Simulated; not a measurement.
# LaAs: how the settings move a relaxation, part 2 of 2

How sensitive is a relaxation of LaAs to its settings? A reference run comes first, then two runs with altered input.

Reference level DFT, PBEsol, PAW with the program's default frozen-core files, scalar-relativistic; relaxation of cell and atoms. The steps go on from the part before.

**4. Changed: occupations.method cold, spin_polarized true**

input.yaml reads:

```yaml
crystal:
  lattice:
    - [0.0, 3.0755, 3.0755]
    - [3.0755, 0.0, 3.0755]
    - [3.0755, 3.0755, 0.0]
  atoms:
    - { symbol: La, position: [0.5, 0.5, 0.5] }
    - { symbol: As, position: [0.0, 0.0, 0.0] }
kpoints:
  mp_grid: { grid: [10, 10, 10] }
scf:
  occupations: { method: cold, width: 0.05 }
hamiltonian:
  xc: pbesol
  pseudopotentials: { kind: paw }
relax:
  f_tol: 0.002
  max_steps: 80
  cell: {}
output:
  forces: true
  stress: true
magnetization:
  spin_polarized: true
```

Command:

```sh
dft run input.yaml --threads 1 --pin off --max-ram 3072MiB --backend cpu --events-out ev --progress --plain --runs-dir out
```

What it wrote:

```text
Engine: dft
Pseudopotentials: kind: paw
Pseudopotential: La, paw, valence charge 11, recommended cutoff 420 eV (normal), La.paw
Pseudopotential: As, paw, valence charge 15, recommended cutoff 420 eV (normal), As.paw
Functional definition: PBEsol
  exchange = pbesol_x
  correlation = pbesol_c
Crystal: 2 atoms, lattice volume = 58.180 Å³
Basis set: ecut = 420 eV, 1139 PW (Γ), exchange–correlation on 60×60×60 points (8 copies of the dense FFT grid, shifted against one another)
Bands: 17, of which v1, the nominal top of the filled ones, is band 13 counted from 1 (12 counted from 0)
Symmetry: 48 space group operations
Space group: Fm-3m (ITA 225), of the structure as read, at distance tolerance 3.9e-5 Å
k-points: 47 of 1000
Non-local potential: La, projectors of the file, l = 0: 3, l = 1: 2, l = 2: 2, l = 3: 3
Non-local potential: As, projectors of the file, l = 0: 2, l = 1: 2, l = 2: 3, l = 3: 1
PAW form: soft (Blöchl's): semilocal exchange-correlation on the pseudo side does not see the compensation charge
PAW frozen core: La, regenerated for the run's functional, and the local potential with it (the file was generated under x = pbe(κ = 0.804, μ = 0.2195149727645171), c = pbe(β = 0.06672455060314922))
PAW frozen core: As, regenerated for the run's functional, and the local potential with it (the file was generated under x = pbe(κ = 0.804, μ = 0.2195149727645171), c = pbe(β = 0.06672455060314922))
PAW one-centre angular grid: La, 590 points (default); XC on 64 Gauss nodes
PAW one-centre angular grid: As, 590 points (default); XC on 64 Gauss nodes
Initial density: superposition of atomic densities (chi_scale 0.1, normalization cell, long waves kept (reshape's long-wave potential 0.00 eV rms))
Initial wavefunctions: pseudopotential atomic-orbital guess
Functional: x = pbesol(κ = 0.804, μ = 0.12345679012345678), c = pbesol(β = 0.046)
SCF iter   1: F=—  HF=-10977.693634 eV  |F-HF|=—  |Δ(HF+E_count)|=         —  Δρ=1.73e-2 (↑1.73e-2 ↓1.73e-2)  dr2=1.00e0  dr2_m=0.00e0  M=0.000 μB ∫|m|=0.000 μB  β_m=0.30  ethr=3.10e-3  ⟨swp⟩=4.0  Hψ=3230  notcnv=0
preconditioner: auto → Kerker (q_TF=auto, 2.386 Å⁻¹)  [metal: Δε(μ)=0.045 eV  Ē_g=10.505 eV  σ=0.050 eV  W_gap=0.37  n_scr=14 (ndim 8)  ℏωp=18.2 eV  f_vac=0.000  D(μ)=0.33/eV (n_scr^D=0)]
spin=Collinear: Kerker preconditioning applied to the charge; magnetization (m = ρ↑ − ρ↓) channel mixes plain (no charge-response kernel on spin).
SCF iter   2: F=—  HF=-10975.102343 eV  |F-HF|=—  |Δ(HF+E_count)|=    1.70e0  S|Δr|=    1.72e0  Δρ=4.52e-2 (↑4.52e-2 ↓2.69e-2)  dr2=2.79e0  dr2_m=4.35e-1  M=2.248 μB ∫|m|=2.250 μB  ethr=3.10e-3  ⟨swp⟩=2.0  Hψ=1360  notcnv=0
Mixer restart at iter 2: flushing history
SCF iter   3: F=—  HF=-10977.171117 eV  |F-HF|=—  |Δ(HF+E_count)|=         —  Δρ=3.13e-2 (↑2.96e-2 ↓3.13e-2)  dr2=4.67e-1  dr2_m=4.13e-1  M=0.130 μB ∫|m|=0.146 μB  β_m=0.30  ethr=3.10e-3  ⟨swp⟩=5.1  Hψ=5059  notcnv=0  defer=4
Mixer restart at iter 3: flushing history
SCF iter   4: F=—  HF=-10977.441582 eV  |F-HF|=—  |Δ(HF+E_count)|=         —  Δρ=9.30e-3 (↑9.30e-3 ↓9.30e-3)  dr2=2.28e-1  dr2_m=0.00e0  M=0.000 μB ∫|m|=0.000 μB  β_m=0.30  ethr=1.80e-3  ⟨swp⟩=9.3  Hψ=4148  notcnv=0
SCF iter   5: F=—  HF=-10977.406918 eV  |F-HF|=—  |Δ(HF+E_count)|=   3.47e-2  S|Δr|=    0.00e0  Δρ=7.20e-3 (↑7.20e-3 ↓7.20e-3)  dr2=1.28e-1  dr2_m=0.00e0  M=0.000 μB ∫|m|=0.000 μB  β_m=0.65  ethr=8.75e-4  ⟨swp⟩=1.6  Hψ=1220  notcnv=0
SCF iter   6: F=—  HF=-10977.366654 eV  |F-HF|=—  |Δ(HF+E_count)|=   4.03e-2  S|Δr|=    0.00e0  Δρ=1.24e-3 (↑1.24e-3 ↓1.24e-3)  dr2=5.73e-3  dr2_m=0.00e0  M=0.000 μB ∫|m|=0.000 μB  β_m=0.82  ethr=4.91e-4  ⟨swp⟩=3.4  Hψ=1630  notcnv=0
SCF iter   7: F=—  HF=-10977.366423 eV  |F-HF|=—  |Δ(HF+E_count)|=   2.32e-4  S|Δr|=    0.00e0  Δρ=3.32e-4 (↑3.32e-4 ↓3.32e-4)  dr2=3.21e-4  dr2_m=0.00e0  M=0.000 μB ∫|m|=0.000 μB  β_m=0.91  ethr=2.20e-5  ⟨swp⟩=2.0  Hψ=1176  notcnv=0
SCF iter   8: F=—  HF=-10977.366504 eV  |F-HF|=—  |Δ(HF+E_count)|=   8.14e-5  S|Δr|=    0.00e0  Δρ=1.89e-4 (↑1.89e-4 ↓1.89e-4)  dr2=1.33e-4  dr2_m=0.00e0  M=0.000 μB ∫|m|=0.000 μB  β_m=0.73  ethr=1.23e-6  ⟨swp⟩=2.0  Hψ=1407  notcnv=0
SCF iter   9: F=—  HF=-10977.366365 eV  |F-HF|=—  |Δ(HF+E_count)|=   1.39e-4  S|Δr|=    0.00e0  Δρ=8.01e-5 (↑8.01e-5 ↓8.01e-5)  dr2=1.65e-5  dr2_m=0.00e0  M=0.000 μB ∫|m|=0.000 μB  β_m=0.87  ethr=5.12e-7  ⟨swp⟩=2.0  Hψ=1407  notcnv=0
SCF iter  10: F=—  HF=-10977.366367 eV  |F-HF|=—  |Δ(HF+E_count)|=   1.93e-6  S|Δr|=    0.00e0  Δρ=1.37e-5 (↑1.37e-5 ↓1.37e-5)  dr2=4.06e-7  dr2_m=0.00e0  M=0.000 μB ∫|m|=0.000 μB  β_m=0.93  ethr=6.34e-8  ⟨swp⟩=3.0  Hψ=1367  notcnv=0
SCF iter  11: F=-10977.366367 eV  HF=-10977.366367 eV  |F-HF|=1.24e-9  |Δ(HF+E_count)|=   1.59e-7  S|Δr|=    0.00e0  Δρ=1.54e-6 (↑1.54e-6 ↓1.54e-6)  dr2=3.80e-9  dr2_m=0.00e0  M=0.000 μB ∫|m|=0.000 μB  ethr=3.85e-10  ⟨swp⟩=3.0  Hψ=1953  notcnv=0
SCF 1 converged in 11 iterations: F = -10977.366367 eV  dr2 = 3.80e-9
the input gives no starting moments: this run first made a single point of its starting geometry. This run's own SCFs start from that state's density, with no starting moments from it.
Initial density: read from a saved state, or passed on in memory by an earlier SCF of this step, an earlier step, the calling program or the single point that the run made first
Stability of the state it starts from, as read at its close in the collinear treatment: not read, because cold or Methfessel-Paxton smearing, or corrected tetrahedra, fill the levels in a way that the test cannot read (fill_not_monotonic); nothing settles its magnetic order
iter 1 solved again at ethr=5.40e-8 eV; its pass at ethr=3.10e-3 eV (dr2=1.41e-5 eV) is discarded
SCF iter   1: F=—  HF=-10977.366367 eV  |F-HF|=—  |Δ(HF+E_count)|=         —  Δρ=1.56e-6 (↑1.56e-6 ↓1.56e-6)  dr2=4.00e-9  dr2_m=0.00e0  M=0.000 μB ∫|m|=0.000 μB  β_m=0.30  ethr=5.40e-8  ⟨swp⟩=3.2  Hψ=5706  notcnv=0
preconditioner: auto → none  [insulator: Δε(μ)=0.166 eV  Ē_g=10.930 eV  σ=0.050 eV  W_gap=0.62  n_scr=14 (ndim 8)  ℏωp=18.2 eV  f_vac=0.000  D(μ)=0.52/eV (n_scr^D=0)  ε∞_Penn≈3.8]
SCF iter   2: F=-10977.366367 eV  HF=-10977.366367 eV  |F-HF|=1.28e-9  |Δ(HF+E_count)|=   2.88e-9  S|Δr|=    0.00e0  Δρ=1.04e-6 (↑1.04e-6 ↓1.04e-6)  dr2=1.39e-9  dr2_m=0.00e0  M=0.000 μB ∫|m|=0.000 μB  ethr=1.54e-11  ⟨swp⟩=4.7  Hψ=2686  notcnv=0
SCF 2 converged in 2 iterations: F = -10977.366367 eV  dr2 = 1.39e-9
relax step   1: F+E_penalty+E_count = -10977.36636673 eV  Δ(F+E_penalty+E_count) = +0.000e0 eV  max|allowed force component| = 4.194e-29 eV/Å  Δτ_max = 0.0000 Å  P = -1.368 GPa  Ω = 58.180 Å³  (2 SCF iters, dr2 threshold 1.00e-7 eV, accepted)
Crystal: 2 atoms, lattice volume = 55.944 Å³
Basis set: ecut = 420 eV, 1067 PW (Γ), exchange–correlation on 60×60×60 points (8 copies of the dense FFT grid, shifted against one another)
Initial density: handed on by an earlier stage of this run
Initial wavefunctions: those handed on with the density
iter 1 solved again at ethr=8.81e-6 eV; its pass at ethr=3.10e-3 eV (dr2=2.29e-3 eV) is discarded
SCF iter   1: F=—  HF=-10977.367755 eV  |F-HF|=—  |Δ(HF+E_count)|=         —  Δρ=7.65e-4 (↑7.65e-4 ↓7.65e-4)  dr2=2.38e-3  dr2_m=0.00e0  M=0.000 μB ∫|m|=0.000 μB  β_m=0.30  ethr=8.81e-6  ⟨swp⟩=2.0  Hψ=6108  notcnv=0
preconditioner: auto → Kerker (q_TF=auto, 2.401 Å⁻¹)  [metal: Δε(μ)=0.175 eV  Ē_g=10.995 eV  σ=0.050 eV  W_gap=0.46  n_scr=14 (ndim 8)  ℏωp=18.6 eV  f_vac=0.000  D(μ)=0.30/eV (n_scr^D=0)]
spin=Collinear: Kerker preconditioning applied to the charge; magnetization (m = ρ↑ − ρ↓) channel mixes plain (no charge-response kernel on spin).
SCF iter   2: F=—  HF=-10977.367336 eV  |F-HF|=—  |Δ(HF+E_count)|=   4.19e-4  S|Δr|=    0.00e0  Δρ=5.55e-4 (↑5.55e-4 ↓5.55e-4)  dr2=1.17e-3  dr2_m=0.00e0  M=0.000 μB ∫|m|=0.000 μB  β_m=0.64  ethr=8.81e-6  ⟨swp⟩=1.2  Hψ=814  notcnv=0
SCF iter   3: F=—  HF=-10977.366938 eV  |F-HF|=—  |Δ(HF+E_count)|=   3.98e-4  S|Δr|=    0.00e0  Δρ=1.29e-4 (↑1.29e-4 ↓1.29e-4)  dr2=3.68e-5  dr2_m=0.00e0  M=0.000 μB ∫|m|=0.000 μB  β_m=0.64  ethr=4.51e-6  ⟨swp⟩=2.0  Hψ=986  notcnv=0
SCF iter   4: F=—  HF=-10977.366929 eV  |F-HF|=—  |Δ(HF+E_count)|=   8.56e-6  S|Δr|=    0.00e0  Δρ=5.92e-5 (↑5.92e-5 ↓5.92e-5)  dr2=1.07e-5  dr2_m=0.00e0  M=0.000 μB ∫|m|=0.000 μB  β_m=0.80  ethr=1.41e-7  ⟨swp⟩=2.0  Hψ=1403  notcnv=0
SCF iter   5: F=—  HF=-10977.366928 eV  |F-HF|=—  |Δ(HF+E_count)|=   8.87e-7  S|Δr|=    0.00e0  Δρ=1.73e-5 (↑1.73e-5 ↓1.73e-5)  dr2=1.18e-6  dr2_m=0.00e0  M=0.000 μB ∫|m|=0.000 μB  β_m=0.90  ethr=4.12e-8  ⟨swp⟩=2.0  Hψ=852  notcnv=0
SCF iter   6: F=-10977.366928 eV  HF=-10977.366928 eV  |F-HF|=1.80e-8  |Δ(HF+E_count)|=   1.48e-8  S|Δr|=    0.00e0  Δρ=4.00e-6 (↑4.00e-6 ↓4.00e-6)  dr2=4.69e-8  dr2_m=0.00e0  M=0.000 μB ∫|m|=0.000 μB  ethr=7.69e-10  ⟨swp⟩=4.0  Hψ=2780  notcnv=0
SCF 3 converged in 6 iterations: F = -10977.366928 eV  dr2 = 4.69e-8
relax step   2: F+E_penalty+E_count = -10977.36692843 eV  Δ(F+E_penalty+E_count) = -5.617e-4 eV  max|allowed force component| = 3.714e-30 eV/Å  Δτ_max = 0.0000 Å  P = +1.414 GPa  Ω = 55.944 Å³  energy of the carried Pulay correction = +1.407e-4 eV  (6 SCF iters, dr2 threshold 2.00e-7 eV, accepted)
Crystal: 2 atoms, lattice volume = 57.059 Å³
iter 1 solved again at ethr=2.07e-6 eV; its pass at ethr=3.10e-3 eV (dr2=5.39e-4 eV) is discarded
SCF iter   1: F=—  HF=-10977.371706 eV  |F-HF|=—  |Δ(HF+E_count)|=         —  Δρ=3.85e-4 (↑3.85e-4 ↓3.85e-4)  dr2=6.24e-4  dr2_m=0.00e0  M=0.000 μB ∫|m|=0.000 μB  β_m=0.30  ethr=2.07e-6  ⟨swp⟩=2.0  Hψ=6300  notcnv=0
preconditioner: auto → Kerker (q_TF=auto, 2.393 Å⁻¹)  [metal: Δε(μ)=0.169 eV  Ē_g=10.975 eV  σ=0.050 eV  W_gap=0.49  n_scr=14 (ndim 8)  ℏωp=18.4 eV  f_vac=0.000  D(μ)=0.43/eV (n_scr^D=0)]
spin=Collinear: Kerker preconditioning applied to the charge; magnetization (m = ρ↑ − ρ↓) channel mixes plain (no charge-response kernel on spin).
SCF iter   2: F=—  HF=-10977.371597 eV  |F-HF|=—  |Δ(HF+E_count)|=   1.09e-4  S|Δr|=    0.00e0  Δρ=2.78e-4 (↑2.78e-4 ↓2.78e-4)  dr2=3.01e-4  dr2_m=0.00e0  M=0.000 μB ∫|m|=0.000 μB  β_m=0.63  ethr=2.07e-6  ⟨swp⟩=1.3  Hψ=824  notcnv=0
SCF iter   3: F=—  HF=-10977.371499 eV  |F-HF|=—  |Δ(HF+E_count)|=   9.81e-5  S|Δr|=    0.00e0  Δρ=6.87e-5 (↑6.87e-5 ↓6.87e-5)  dr2=1.07e-5  dr2_m=0.00e0  M=0.000 μB ∫|m|=0.000 μB  β_m=0.64  ethr=1.16e-6  ⟨swp⟩=2.0  Hψ=986  notcnv=0
SCF iter   4: F=—  HF=-10977.371496 eV  |F-HF|=—  |Δ(HF+E_count)|=   2.52e-6  S|Δr|=    0.00e0  Δρ=3.20e-5 (↑3.20e-5 ↓3.20e-5)  dr2=3.39e-6  dr2_m=0.00e0  M=0.000 μB ∫|m|=0.000 μB  β_m=0.80  ethr=4.10e-8  ⟨swp⟩=2.0  Hψ=1400  notcnv=0
SCF iter   5: F=—  HF=-10977.371496 eV  |F-HF|=—  |Δ(HF+E_count)|=   2.79e-7  S|Δr|=    0.00e0  Δρ=9.28e-6 (↑9.28e-6 ↓9.28e-6)  dr2=3.43e-7  dr2_m=0.00e0  M=0.000 μB ∫|m|=0.000 μB  β_m=0.90  ethr=1.30e-8  ⟨swp⟩=2.0  Hψ=855  notcnv=0
SCF iter   6: F=-10977.371496 eV  HF=-10977.371496 eV  |F-HF|=4.37e-9  |Δ(HF+E_count)|=   1.75e-9  S|Δr|=    0.00e0  Δρ=2.06e-6 (↑2.06e-6 ↓2.06e-6)  dr2=1.25e-8  dr2_m=0.00e0  M=0.000 μB ∫|m|=0.000 μB  ethr=7.69e-10  ⟨swp⟩=4.0  Hψ=2537  notcnv=0
SCF 4 converged in 6 iterations: F = -10977.371496 eV  dr2 = 1.25e-8
relax step   3: F+E_penalty+E_count = -10977.37149572 eV  Δ(F+E_penalty+E_count) = -4.567e-3 eV  max|allowed force component| = 3.238e-30 eV/Å  Δτ_max = 0.0000 Å  P = -0.053 GPa  Ω = 57.059 Å³  energy of the carried Pulay correction = +6.988e-5 eV  (6 SCF iters, dr2 threshold 2.00e-7 eV, accepted)
Crystal: 2 atoms, lattice volume = 57.018 Å³
iter 1 solved again at ethr=3.20e-9 eV; its pass at ethr=3.10e-3 eV (dr2=8.33e-7 eV) is discarded
SCF iter   1: F=—  HF=-10977.371506 eV  |F-HF|=—  |Δ(HF+E_count)|=         —  Δρ=1.47e-5 (↑1.47e-5 ↓1.47e-5)  dr2=9.67e-7  dr2_m=0.00e0  M=0.000 μB ∫|m|=0.000 μB  β_m=0.30  ethr=3.20e-9  ⟨swp⟩=2.3  Hψ=5888  notcnv=0
preconditioner: auto → Kerker (q_TF=auto, 2.394 Å⁻¹)  [metal: Δε(μ)=0.170 eV  Ē_g=10.970 eV  σ=0.050 eV  W_gap=0.46  n_scr=14 (ndim 8)  ℏωp=18.4 eV  f_vac=0.000  D(μ)=0.37/eV (n_scr^D=0)]
spin=Collinear: Kerker preconditioning applied to the charge; magnetization (m = ρ↑ − ρ↓) channel mixes plain (no charge-response kernel on spin).
SCF iter   2: F=—  HF=-10977.371505 eV  |F-HF|=—  |Δ(HF+E_count)|=   1.78e-7  S|Δr|=    0.00e0  Δρ=1.05e-5 (↑1.05e-5 ↓1.05e-5)  dr2=4.60e-7  dr2_m=0.00e0  M=0.000 μB ∫|m|=0.000 μB  β_m=0.60  ethr=3.20e-9  ⟨swp⟩=1.4  Hψ=828  notcnv=0
SCF iter   3: F=—  HF=-10977.371505 eV  |F-HF|=—  |Δ(HF+E_count)|=   1.53e-7  S|Δr|=    0.00e0  Δρ=2.54e-6 (↑2.54e-6 ↓2.54e-6)  dr2=1.15e-8  dr2_m=0.00e0  M=0.000 μB ∫|m|=0.000 μB  β_m=0.62  ethr=1.77e-9  ⟨swp⟩=2.0  Hψ=986  notcnv=0
SCF iter   4: F=-10977.371505 eV  HF=-10977.371505 eV  |F-HF|=5.78e-10  |Δ(HF+E_count)|=   2.92e-9  S|Δr|=    0.00e0  Δρ=1.10e-6 (↑1.10e-6 ↓1.10e-6)  dr2=2.87e-9  dr2_m=0.00e0  M=0.000 μB ∫|m|=0.000 μB  ethr=2.67e-11  ⟨swp⟩=4.0  Hψ=2782  notcnv=0
SCF 5 converged in 4 iterations: F = -10977.371505 eV  dr2 = 2.87e-9
relax step   4: F+E_penalty+E_count = -10977.37150526 eV  Δ(F+E_penalty+E_count) = -9.542e-6 eV  max|allowed force component| = 7.100e-30 eV/Å  Δτ_max = 0.0000 Å  P = -0.002 GPa  Ω = 57.018 Å³  energy of the carried Pulay correction = +7.245e-5 eV  (4 SCF iters, dr2 threshold 6.95e-9 eV, accepted)
Initial wavefunctions: pseudopotential atomic-orbital guess (no wavefunctions were taken with the density)
iter 1 solved again at ethr=5.14e-8 eV; its pass at ethr=3.10e-3 eV (dr2=1.34e-5 eV) is discarded
SCF iter   1: F=—  HF=-10977.371436 eV  |F-HF|=—  |Δ(HF+E_count)|=         —  Δρ=4.63e-6 (↑4.63e-6 ↓4.63e-6)  dr2=1.38e-8  dr2_m=0.00e0  M=0.000 μB ∫|m|=0.000 μB  β_m=0.30  ethr=5.14e-8  ⟨swp⟩=3.2  Hψ=5686  notcnv=0
preconditioner: auto → Kerker (q_TF=auto, 2.394 Å⁻¹)  [metal: Δε(μ)=0.170 eV  Ē_g=10.970 eV  σ=0.050 eV  W_gap=0.46  n_scr=14 (ndim 8)  ℏωp=18.4 eV  f_vac=0.000  D(μ)=0.38/eV (n_scr^D=0)]
spin=Collinear: Kerker preconditioning applied to the charge; magnetization (m = ρ↑ − ρ↓) channel mixes plain (no charge-response kernel on spin).
SCF iter   2: F=—  HF=-10977.371436 eV  |F-HF|=—  |Δ(HF+E_count)|=   1.48e-8  S|Δr|=    0.00e0  Δρ=3.68e-6 (↑3.68e-6 ↓3.68e-6)  dr2=1.12e-8  dr2_m=0.00e0  M=0.000 μB ∫|m|=0.000 μB  β_m=0.47  ethr=5.31e-11  ⟨swp⟩=3.0  Hψ=1649  notcnv=0
SCF iter   3: F=—  HF=-10977.371436 eV  |F-HF|=—  |Δ(HF+E_count)|=  1.04e-10  S|Δr|=    0.00e0  Δρ=1.68e-6 (↑1.68e-6 ↓1.68e-6)  dr2=3.14e-9  dr2_m=0.00e0  M=0.000 μB ∫|m|=0.000 μB  β_m=0.70  ethr=4.30e-11  ⟨swp⟩=2.0  Hψ=1034  notcnv=0
SCF iter   4: F=—  HF=-10977.371436 eV  |F-HF|=—  |Δ(HF+E_count)|=  5.15e-10  S|Δr|=    0.00e0  Δρ=2.02e-7 (↑2.02e-7 ↓2.02e-7)  dr2=1.08e-10  dr2_m=0.00e0  M=0.000 μB ∫|m|=0.000 μB  β_m=0.85  ethr=1.21e-11  ⟨swp⟩=2.0  Hψ=983  notcnv=0
SCF iter   5: F=-10977.371436 eV  HF=-10977.371436 eV  |F-HF|=1.82e-12  |Δ(HF+E_count)|=  1.64e-11  S|Δr|=    0.00e0  Δρ=6.25e-8 (↑6.25e-8 ↓6.25e-8)  dr2=1.27e-11  dr2_m=0.00e0  M=0.000 μB ∫|m|=0.000 μB  ethr=1.00e-12  ⟨swp⟩=4.4  Hψ=3630  notcnv=0
SCF 6 converged in 5 iterations: F = -10977.371436 eV  dr2 = 1.27e-11
relax step   5: F+E_penalty+E_count = -10977.37143554 eV  Δ(F+E_penalty+E_count) = +6.972e-5 eV  max|allowed force component| = 2.104e-29 eV/Å  Δτ_max = 0.0000 Å  P = -0.003 GPa  Ω = 57.018 Å³  stress off target by 2.81e-3 GPa  SCF on the basis re-selected at this cell (its energy is not comparable with the rows above)  (5 SCF iters)
basis re-selected at this cell: Δ(F+E_penalty+E_count) = +6.972e-5 eV, ΔP = -0.001 GPa vs the last step (what re-selecting the basis moved, of the pressure what is left beyond the Pulay correction that the steps carried, after the strain that the cell walked since its last selection, with what the two solves' SCF thresholds leave and, on support functions, any second-order correction that the steps lacked; it is no measure of the basis error at this ecutwfc). This SCF's stress stands 2.81e-3 GPa from its target on what of the cell is left free (relax.cell.stress_tol is 5.00e-2 GPa) and its largest allowed force component is 2.10e-29 eV/Å (relax.f_tol is 2.00e-3 eV/Å): within both
SCF converged after 5 iterations
Stability not checked: this state was not tested for a lower state beside it, because cold or Methfessel-Paxton smearing, or corrected tetrahedra, fill the levels in a way that the test cannot read (fill_not_monotonic; see scf.lower_state_search)
Magnetization: 0.0000 μB (13.0000 up, 13.0000 down)
Absolute magnetization: 0.0000 μB (∫|ρ↑−ρ↓|)
Spin contamination: 0.0000 ħ² per cell (⟨S²⟩ above its minimum at these occupations)
Per-site moments (μB) at R_I (Å): [(0.0, 1.2601381690405478), (0.0, 1.2601381690405478)]
Free energy (F): -10977.371436 eV
Harris-Foulkes:  -10977.371436 eV  (|F-HF|=1.82e-12)
Internal energy: -10977.371361 eV  (E = F + TS)
E sigma→0 (E₀):  -10977.371411 eV
Entropy (-TS):   -0.000075 eV (-0.037 meV/atom)
Fermi energy:    10.032764 eV
Step filling:    the computed levels leave a gap of 0.0000 eV = 0.0 smearing widths at the electron count; against every level under it full and every level over it empty, smearing changes F+E_penalty+E_count by -0.147 meV and its σ→0 estimate by -0.122 meV
--- Per-component energies (eV) ---
  E_band       = -262.831931
  E_kinetic    = 296.021702
  E_local      = -2215.021137  (includes V_loc(G=0)·N_el)
  E_nonlocal   = -571.152648
  E_hartree    = 1144.524693
  E_xc         = -217.719047
  E_vxc        = -227.366363  (∫ρ·V_xc dr)
  E_paw        = -7121.999287  (= ΣΔE_a)
  E_vpaw       = 165.637171  (= ΣTr[D̂ρ^β])
  E_aug_tail   = 0.000007  (compensation charges beyond the density's cutoff)
  E_ewald      = -2293.161582
  E_core_change = 1.135938  (= ΣΔE_core)
  E_smearing   = -0.000075  (= −TS)
  E_closure    = 0.000000  (closes the sum)
  Σ components = -10977.371436   (vs F -10977.371436, Δ=0.00e0)
--- Forces (eV/Å), atoms counted from 1 ---
  atom   1  La     0.00000000    -0.00000000     0.00000000
  atom   2  As    -0.00000000     0.00000000    -0.00000000
  max |Σ_I F_I| component: 3.81e-29 eV/Å
--- Stress (GPa, compression-positive) ---
       -0.002807      -0.000000      -0.000000
       -0.000000      -0.002807      -0.000000
       -0.000000      -0.000000      -0.002807
  P = ⅓ Tr σ = -0.0028 GPa (-0.028 kbar)
--- Relaxed structure (4 steps of the walk, 4 accepted, 1 SCFs on fresh bases) ---
  F+E_penalty+E_count = -10977.37143554 eV   max|allowed force component| = 2.104e-29 eV/Å   (the final SCF, on the basis selected at the relaxed cell)
  cell:  # Å, volume = 57.0181 Å³
    - [-4.585834829606032e-34, 3.0548804097952678, 3.0548804097952678]
    - [3.0548804097952678, -1.6368882655677083e-33, 3.0548804097952678]
    - [3.0548804097952678, 3.0548804097952678, -6.4329071915306815e-34]
  atoms:
    - { symbol: La, position: [0.49999999999999994, 0.49999999999999994, 0.49999999999999994] }
    - { symbol: As, position: [2.5048674288896893e-34, -1.6699116192599066e-34, -8.349558096302752e-35] }
```

Run time: 14 s. Hardware: 1 thread of Arm Neoverse V2, shared host; peak memory 0.39 GiB.


**5. Side by side**

This closing draws on all 2 parts.

| run | ending | energy change | pressure (GPa) | gap (eV) | force (eV/Å) | cycles | time |
| --- | --- | --- | --- | --- | --- | --- | --- |
| reference | converged | 0 | 0.0 | 0.00 | 0.00 | 21 | 8.3 s |
| 1: ecutwfc 25.7 Ry | converged | +3.6 meV/atom | 0.0 | 0.00 | 0.00 | 32 | 13 s |
| 2: occupations.method cold, spin_polarized true | converged | +0.1 meV/atom (σ→0) | 0.0 | 0.00 | 0.00 | 34 | 14 s |

Times don't compare one to one where runs were asked for different outputs or read a saved state (see the inputs); cycles may leave out searches for a lower state.

Run 1 ran under the cutoff that the potentials recommend, as the log warns, so basis error is mixed into its values.
